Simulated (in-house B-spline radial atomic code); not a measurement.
# Cl⁸⁺: ionisation energy by several methods

Wanted: one ionisation energy, Cl⁸⁺ to configuration [He] 2s2 2p4, up the ladder of functionals.

The numbers are computed with in-house B-spline radial atomic code version 1 (non-relativistic, several functionals, spin-polarised; spherical all-electron atom at the radial basis limit), except any that are marked as measured or tabulated.

## (1) Starting point

- element: chlorine (Z = 17)
- charge: +8
- electrons: 9
- configuration: [He] 2s2 2p5
- nucleus: point

The outer shells:

[He] 2s2 2p5
```
[He] core
2s [↑↓]
2p [↑↓][↑↓][↑ ]
```

Where spins are not typed, each open shell is filled with up spins first.

## (2) exchange-only LDA

Input settings:

```ini
Z = 17
electrons = 9.0
configuration = [He] 2s2 2p5
hamiltonian = nr
method = lda,
spin_polarised = True
```

## (3) BP86

Input settings:

```ini
Z = 17
electrons = 9.0
configuration = [He] 2s2 2p5
hamiltonian = nr
method = b88,p86
spin_polarised = True
```

## (4) SCAN

Input settings:

```ini
Z = 17
electrons = 9.0
configuration = [He] 2s2 2p5
hamiltonian = nr
method = scan,scan
spin_polarised = True
```

## (5) PBEsol

Input settings:

```ini
Z = 17
electrons = 9.0
configuration = [He] 2s2 2p5
hamiltonian = nr
method = pbesol
spin_polarised = True
```

## (6) BLYP

Input settings:

```ini
Z = 17
electrons = 9.0
configuration = [He] 2s2 2p5
hamiltonian = nr
method = b88,lyp
spin_polarised = True
```

## (7) M06-L

Input settings:

```ini
Z = 17
electrons = 9.0
configuration = [He] 2s2 2p5
hamiltonian = nr
method = m06l
spin_polarised = True
```

## (8) RPBE

Input settings:

```ini
Z = 17
electrons = 9.0
configuration = [He] 2s2 2p5
hamiltonian = nr
method = rpbe,pbe
spin_polarised = True
```

## (9) OLYP

Input settings:

```ini
Z = 17
electrons = 9.0
configuration = [He] 2s2 2p5
hamiltonian = nr
method = optx,lyp
spin_polarised = True
```

## (10) LDA (VWN5)

Input settings:

```ini
Z = 17
electrons = 9.0
configuration = [He] 2s2 2p5
hamiltonian = nr
method = lda,vwn
spin_polarised = True
```

The tabulated ionisation energy is 400.851 ± 0.012 eV (measured; NIST Atomic Spectra Database). What does each method give, and which comes nearest?

As calculated:

| method | rung | total energy (hartree) | ΔSCF (eV) | −ε highest (eV) | ΔSCF less tabulated (eV) |
| --- | --- | --- | --- | --- | --- |
| exchange-only LDA | LDA | -429.9763 | 398.12 | 371.78 (2p down) | -2.73 |
| LDA (VWN5) | LDA | -430.8326 | 401.01 | 374.50 (2p down) | +0.15 |
| BP86 | GGA | -432.3683 | 401.42 | 374.89 (2p down) | +0.57 |
| PBEsol | GGA | -431.5068 | 400.69 | 374.25 (2p down) | -0.16 |
| BLYP | GGA | -432.3394 | 401.23 | 374.72 (2p down) | +0.38 |
| RPBE | GGA | -432.3080 | 400.97 | 374.53 (2p down) | +0.12 |
| OLYP | GGA | -432.3493 | 401.35 | 375.21 (2p down) | +0.50 |
| SCAN | meta-GGA | -432.3197 | 401.95 | 376.37 (2p down) | +1.10 |
| M06-L | meta-GGA | -432.3352 | 401.57 | 376.16 (2p down) | +0.72 |

The tabulated ionisation energy is 400.851 ± 0.012 eV (measured; NIST Atomic Spectra Database). RPBE comes nearest (+0.12 eV) and exchange-only LDA is farthest (-2.73 eV, 0.68 %). Mean absolute error by rung (exchange-only levels left out): LDA 0.15 eV, GGA 0.35 eV, meta-GGA 0.91 eV. These runs lack relativity altogether, which can outweigh the gaps between the methods, so the nearest may be so by luck. Open shells are averaged (over orientations, and over spins where the run is restricted), while tables refer to the lowest levels. For the semilocal functionals minus the highest level recovers only 93 to 94 % of their own ΔSCF value, a mark of self-interaction.

Members of this set that are not shown: 12 used exact exchange with fractional occupations of an open shell, which is unsound here.

**Sources of the measured values.**

NIST Atomic Spectra Database reports: ionisation energy of Cl⁸⁺ 400.851 eV.

Run times: 9 timed runs behind this took 0.04 to 0.09 s of wall time each (median 0.05 s), on one thread (processor not recorded).
